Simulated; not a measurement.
# YIn3: pressure against volume, part 2 of 2

How stiff is YIn3, and at what volume does the pressure vanish? The cell is scaled evenly, atoms carried along, and solved with LAPW, PAW and all-electron datasets made for the crystal.

DFT PBEsol; a database cell (COD). «Crystal datasets» are all-electron PAW datasets made for this crystal. Earlier steps stand in the parts before.

## 9. Volume × 1.02, PAW

input.yaml reads:

```yaml
crystal:
  lattice:
    - [4.630464464, 0.0, 0.0]
    - [0.0, 4.630464464, 0.0]
    - [0.0, 0.0, 4.630464464]
  atoms:
    - { symbol: "Y", position: [0.0, 0.0, 0.0] }
    - { symbol: In, position: [0.0, 0.5, 0.5] }
    - { symbol: In, position: [0.5, 0.0, 0.5] }
    - { symbol: In, position: [0.5, 0.5, 0.0] }
kpoints:
  mp_grid: { grid: [8, 8, 8] }
scf:
  occupations: { method: fermi_dirac, width: 0.08 }
hamiltonian:
  xc: pbesol
  pseudopotentials: { kind: paw }
output:
  forces: true
  stress: true
  eigenvalues: true
  efg: { contact_densities: true }
```

Launch:

```sh
$ dft run input.yaml --threads 1 --pin off --max-ram 4096MiB --backend cpu --events-out ev --progress --plain --runs-dir out
```

Standard output, shortened:

```text
Y, In: output.efg is read without spin–orbit coupling, which moves field gradients at and beside such atoms by some per cent and up to a factor of two; PAW files take it under magnetization.noncollinear and magnetization.spin_orbit
[...]
Pseudopotentials: kind: paw
Pseudopotential: Y, paw, valence charge 11, recommended cutoff 420 eV (normal)
Pseudopotential: In, paw, valence charge 13, recommended cutoff 420 eV (normal)
Functional definition: PBEsol
[...]
Crystal: 4 atoms, lattice volume = 99.283 Å³
Basis set: ecut = 420 eV, 1935 PW (Γ), exchange–correlation on 64×64×64 points (8 copies of the dense FFT grid, shifted against one another)
Bands: 30, of which v1, the nominal top of the filled ones, is band 25 counted from 1 (24 counted from 0)
Symmetry: 48 space group operations
Space group: Pm-3m (ITA 221), of the structure as read, at distance tolerance 4.6e-5 Å
k-points: 35 of 512
[...]
--- Stress (GPa, compression-positive) ---
       -2.364715       0.000000       0.000000
        0.000000      -2.364715       0.000000
        0.000000       0.000000      -2.364715
  P = ⅓ Tr σ = -2.3647 GPa (-23.647 kbar)
--- PAW observables at the nuclei: V_zz in 10²¹ V/m², potentials from the cell's mean, atoms counted from 1 ---
  atom   1  Y  V_zz =    +0.000000   η = 0.0000   by run symmetry: forbidden
            electrostatic potential = -5717.816040 V   contact ρ = 443144.017531 e/Å³
  atom   2  In V_zz =   +11.094364   η = 0.0000   by run symmetry: allowed
            electrostatic potential = -7941.261305 V   contact ρ = 1131394.139538 e/Å³
  atom   3  In V_zz =   +11.094364   η = 0.0000   by run symmetry: allowed
            electrostatic potential = -7941.261305 V   contact ρ = 1131394.139538 e/Å³
  atom   4  In V_zz =   +11.094364   η = 0.0000   by run symmetry: allowed
            electrostatic potential = -7941.261305 V   contact ρ = 1131394.139538 e/Å³
--- Band table (eV; the first three rows and the last of 35) ---
[...]
```

Run time: 8 s. Hardware: 1 thread of Arm Neoverse V1, shared host; peak memory 0.44 GiB.

Read from it: pressure -2.36 GPa; no gap; Vzz Y1 0 (by symmetry or below 0.004), In2 11.09 (η = 0.00) (10²¹ V/m²).

## 10. Volume × 1.02, crystal datasets

Edit input.yaml of step 9 so:

```diff
@@ -16,3 +16,3 @@
   xc: pbesol
-  pseudopotentials: { kind: paw }
+  pseudopotentials: { kind: all_electron, datasets: crystal }
 output:
```

Launch:

```sh
$ dft run input.yaml --threads 1 --pin off --max-ram 4096MiB --backend cpu --events-out ev --progress --plain --runs-dir out
```

Standard output, shortened:

```text
[...]
Y, In: output.efg is read without spin–orbit coupling, which moves field gradients at and beside such atoms by some per cent and up to a factor of two; PAW files take it under magnetization.noncollinear and magnetization.spin_orbit
[...]
[... 4 set-up lines as earlier in the session ...]
[...]
Crystal: 4 atoms, lattice volume = 99.283 Å³
Basis set: ecut = 260 eV, 949 PW (Γ), exchange–correlation on 50×50×50 points (8 copies of the dense FFT grid, shifted against one another)
Bands: 30, of which v1, the nominal top of the filled ones, is band 25 counted from 1 (24 counted from 0)
[...]
--- Stress (GPa, compression-positive) ---
       -2.358020       0.000000       0.000000
        0.000000      -2.358020       0.000000
        0.000000       0.000000      -2.358020
  P = ⅓ Tr σ = -2.3580 GPa (-23.580 kbar)
--- PAW observables at the nuclei: V_zz in 10²¹ V/m², potentials from the cell's mean, atoms counted from 1 ---
  atom   1  Y  V_zz =    -0.000000   η = 0.0000   by run symmetry: forbidden
            electrostatic potential = -5715.930432 V   contact ρ = 443208.839476 e/Å³
  atom   2  In V_zz =   +11.141953   η = 0.0000   by run symmetry: allowed
            electrostatic potential = -7939.355242 V   contact ρ = 1131324.212529 e/Å³
  atom   3  In V_zz =   +11.141953   η = 0.0000   by run symmetry: allowed
            electrostatic potential = -7939.355242 V   contact ρ = 1131324.212522 e/Å³
  atom   4  In V_zz =   +11.141953   η = 0.0000   by run symmetry: allowed
            electrostatic potential = -7939.355243 V   contact ρ = 1131324.212530 e/Å³
--- Band table (eV; the first three rows and the last of 35) ---
[... band rows left out ...]
[...]
```

It took 17 s on 1 thread of Arm Neoverse V1, shared host; peak memory 0.55 GiB.

Result: pressure -2.36 GPa; no gap; Vzz Y1 0 (by symmetry or below 0.004), In2 11.14 (η = 0.00) (10²¹ V/m²).

## 11. Volume × 1.06, LAPW

input.yaml reads:

```yaml
crystal:
  lattice:
    - [4.6902189831, 0.0, 0.0]
    - [0.0, 4.6902189831, 0.0]
    - [0.0, 0.0, 4.6902189831]
  atoms:
    - { symbol: "Y", position: [0.0, 0.0, 0.0] }
    - { symbol: In, position: [0.0, 0.5, 0.5] }
    - { symbol: In, position: [0.5, 0.0, 0.5] }
    - { symbol: In, position: [0.5, 0.5, 0.0] }
kpoints:
  mp_grid: { grid: [8, 8, 8] }
  band_path:
    path:
      - [0.0, 0.0, 0.0]
      - [0.0, 0.5, 0.0]
      - [0.5, 0.5, 0.0]
      - [0.0, 0.0, 0.0]
      - [0.5, 0.5, 0.5]
      - [0.0, 0.5, 0.0]
      - [0.5, 0.5, 0.5]
      - [0.5, 0.5, 0.0]
    npoints: 5
scf:
  occupations: { method: fermi_dirac, width: 0.08 }
hamiltonian:
  xc: pbesol
  pseudopotentials: { kind: all_electron, lapw: { basis_error: 0.001 } }
output:
  forces: true
  stress: true
  eigenvalues: true
```

Launch:

```sh
$ dft run input.yaml --threads 1 --pin off --max-ram 4096MiB --backend cpu --events-out ev --progress --plain --runs-dir out
```

Standard output, shortened:

```text
LAPW: plane waves up to 6.683 Å⁻¹, error target 1.0e-3 eV per atom; small_component_spin mean_spin; Y in spheres of 1.658 Å, 21 of its electrons in bands, Dirac shells []; In in spheres of 1.658 Å, 21 of its electrons in bands, Dirac shells []
[...]
[... 4 set-up lines as earlier in the session ...]
[...]
Crystal: 4 atoms, lattice volume = 103.176 Å³
Basis set: ecut = 170.15602296994228 eV, 485 PW (Γ), exchange–correlation at level 2
Bands: 51, of which v1, the nominal top of the filled ones, is band 42 counted from 1 (41 counted from 0)
[... 1 set-up line as earlier in the session ...]
Space group: Pm-3m (ITA 221), of the structure as read, at distance tolerance 4.7e-5 Å
k-points: 35 of 512
[...]
SCF iter  11: F=-571988.301417 eV  HF=-571988.301417 eV  |F-HF|=7.45e-9  |Δ(HF+E_count)|=   3.26e-8  Δρ=1.54e-6  dr2=5.18e-9  ethr=1.95e-10  ⟨swp⟩=2.0  Hψ=5507  notcnv=0
[...]
NSCF: frozen V_eff on 36 k-points
SCF converged after 11 iterations
Free energy (F): -571988.301417 eV
[...]
E sigma→0 (E₀):  -571988.285511 eV
Entropy (-TS):   -0.031811 eV (-7.953 meV/atom)
Fermi energy:    13.773763 eV
[...]
--- Forces (eV/Å), atoms counted from 1 ---
  atom   1  Y     -0.00000000    -0.00000000    -0.00000000
  atom   2  In     0.00000000    -0.00000000    -0.00000000
  atom   3  In    -0.00000000    -0.00000000     0.00000000
  atom   4  In    -0.00000000    -0.00000000     0.00000000
[...]
--- Stress (GPa, compression-positive) ---
       -4.177364       0.000000      -0.000000
        0.000000      -4.177364       0.000000
       -0.000000       0.000000      -4.177364
  P = ⅓ Tr σ = -4.1774 GPa (-41.774 kbar)
--- Band table (eV; the first three rows and the last of 35) ---
[...]
```

Wall time 53 s (1 thread of Arm Neoverse V1, shared host); peak memory 0.47 GiB.

This run gives: pressure -4.18 GPa; no gap.

## 12. Volume × 1.06, PAW

input.yaml reads:

```yaml
crystal:
  lattice:
    - [4.6902189831, 0.0, 0.0]
    - [0.0, 4.6902189831, 0.0]
    - [0.0, 0.0, 4.6902189831]
  atoms:
    - { symbol: "Y", position: [0.0, 0.0, 0.0] }
    - { symbol: In, position: [0.0, 0.5, 0.5] }
    - { symbol: In, position: [0.5, 0.0, 0.5] }
    - { symbol: In, position: [0.5, 0.5, 0.0] }
kpoints:
  mp_grid: { grid: [8, 8, 8] }
scf:
  occupations: { method: fermi_dirac, width: 0.08 }
hamiltonian:
  xc: pbesol
  pseudopotentials: { kind: paw }
output:
  forces: true
  stress: true
  eigenvalues: true
  efg: { contact_densities: true }
```

Launch:

```sh
$ dft run input.yaml --threads 1 --pin off --max-ram 4096MiB --backend cpu --events-out ev --progress --plain --runs-dir out
```

Standard output, shortened:

```text
Y, In: output.efg is read without spin–orbit coupling, which moves field gradients at and beside such atoms by some per cent and up to a factor of two; PAW files take it under magnetization.noncollinear and magnetization.spin_orbit
[...]
[... 4 set-up lines as earlier in the session ...]
[...]
Crystal: 4 atoms, lattice volume = 103.176 Å³
Basis set: ecut = 420 eV, 2007 PW (Γ), exchange–correlation on 64×64×64 points (8 copies of the dense FFT grid, shifted against one another)
Bands: 30, of which v1, the nominal top of the filled ones, is band 25 counted from 1 (24 counted from 0)
[... 2 set-up lines as earlier in the session ...]
k-points: 35 of 512
[...]
--- Stress (GPa, compression-positive) ---
       -4.184272       0.000000       0.000000
        0.000000      -4.184272       0.000000
        0.000000       0.000000      -4.184272
  P = ⅓ Tr σ = -4.1843 GPa (-41.843 kbar)
--- PAW observables at the nuclei: V_zz in 10²¹ V/m², potentials from the cell's mean, atoms counted from 1 ---
  atom   1  Y  V_zz =    -0.000000   η = 0.0000   by run symmetry: forbidden
            electrostatic potential = -5716.981430 V   contact ρ = 443144.439120 e/Å³
  atom   2  In V_zz =   +10.782574   η = 0.0000   by run symmetry: allowed
            electrostatic potential = -7940.611450 V   contact ρ = 1131395.880195 e/Å³
  atom   3  In V_zz =   +10.782574   η = 0.0000   by run symmetry: allowed
            electrostatic potential = -7940.611450 V   contact ρ = 1131395.880195 e/Å³
  atom   4  In V_zz =   +10.782574   η = 0.0000   by run symmetry: allowed
            electrostatic potential = -7940.611450 V   contact ρ = 1131395.880195 e/Å³
--- Band table (eV; the first three rows and the last of 35) ---
[...]
```

Run time: 8.1 s. Hardware: 1 thread of Arm Neoverse V1, shared host; peak memory 0.44 GiB.

Read from it: pressure -4.18 GPa; no gap; Vzz Y1 0 (by symmetry or below 0.004), In2 10.78 (η = 0.00) (10²¹ V/m²).

## 13. Volume × 1.06, crystal datasets

Edit input.yaml of step 12 so:

```diff
@@ -16,3 +16,3 @@
   xc: pbesol
-  pseudopotentials: { kind: paw }
+  pseudopotentials: { kind: all_electron, datasets: crystal }
 output:
```

Launch:

```sh
$ dft run input.yaml --threads 1 --pin off --max-ram 4096MiB --backend cpu --events-out ev --progress --plain --runs-dir out
```

Standard output, shortened:

```text
[...]
Y, In: output.efg is read without spin–orbit coupling, which moves field gradients at and beside such atoms by some per cent and up to a factor of two; PAW files take it under magnetization.noncollinear and magnetization.spin_orbit
[...]
[... 4 set-up lines as earlier in the session ...]
[...]
Crystal: 4 atoms, lattice volume = 103.176 Å³
Basis set: ecut = 260 eV, 1021 PW (Γ), exchange–correlation on 50×50×50 points (8 copies of the dense FFT grid, shifted against one another)
Bands: 30, of which v1, the nominal top of the filled ones, is band 25 counted from 1 (24 counted from 0)
[...]
--- Stress (GPa, compression-positive) ---
       -4.178451       0.000000       0.000000
        0.000000      -4.178451       0.000000
        0.000000       0.000000      -4.178451
  P = ⅓ Tr σ = -4.1785 GPa (-41.785 kbar)
--- PAW observables at the nuclei: V_zz in 10²¹ V/m², potentials from the cell's mean, atoms counted from 1 ---
  atom   1  Y  V_zz =    -0.000000   η = 0.0000   by run symmetry: forbidden
            electrostatic potential = -5715.104428 V   contact ρ = 443209.265522 e/Å³
  atom   2  In V_zz =   +10.832807   η = 0.0000   by run symmetry: allowed
            electrostatic potential = -7938.709623 V   contact ρ = 1131325.962955 e/Å³
  atom   3  In V_zz =   +10.832807   η = 0.0000   by run symmetry: allowed
            electrostatic potential = -7938.709623 V   contact ρ = 1131325.962944 e/Å³
  atom   4  In V_zz =   +10.832807   η = 0.0000   by run symmetry: allowed
            electrostatic potential = -7938.709622 V   contact ρ = 1131325.962940 e/Å³
--- Band table (eV; the first three rows and the last of 35) ---
[... band rows left out ...]
[...]
```

Wall time 17 s (1 thread of Arm Neoverse V1, shared host); peak memory 0.56 GiB.

Result: pressure -4.18 GPa; no gap; Vzz Y1 0 (by symmetry or below 0.004), In2 10.83 (η = 0.00) (10²¹ V/m²).

## 14. All volumes together

```
          method  volume (Å³/atom)  F above the lowest (meV/atom)  pressure (GPa)  Vzz In2 (10²¹ V/m²)
            LAPW            23.361                            1.3            1.30                    –
            LAPW            24.091                            0.0           -0.69                    –
            LAPW            24.821                            7.1           -2.36                    –
            LAPW            25.794                           27.1           -4.18                    –
             PAW            23.361                            1.2            1.29                11.63
             PAW            24.091                            0.0           -0.70                11.35
             PAW            24.821                            7.1           -2.36                11.09
             PAW            25.794                           27.2           -4.18                10.78
crystal datasets            23.361                              –            1.30                11.67
crystal datasets            24.091                              –           -0.69                11.40
crystal datasets            24.821                              –           -2.36                11.14
crystal datasets            25.794                              –           -4.18                10.83
```

## 15. Summary of results

The summary covers parts 1 to 2.

| quantity | value |
| --- | --- |
| equilibrium volume (LAPW) | 23.824 Å³/atom |
| bulk modulus (LAPW) | 63 GPa |
| its pressure derivative (LAPW) | 4.7 |
| equilibrium volume (PAW) | 23.820 Å³/atom |
| bulk modulus (PAW) | 63 GPa |
| its pressure derivative (PAW) | 4.7 |
| equilibrium volume (crystal datasets) | 23.823 Å³/atom |
| bulk modulus (crystal datasets) | 63 GPa |
| its pressure derivative (crystal datasets) | 4.7 |

In words: A third-order Birch-Murnaghan fit to the LAPW pressures puts zero pressure at 23.82 Å³/atom, -2.1 % from the given cell, with a bulk modulus of 63 GPa. PAW's volume lies -0.02 % and its modulus less than 0.1 % from LAPW's. No thermal or zero-point expansion is included.
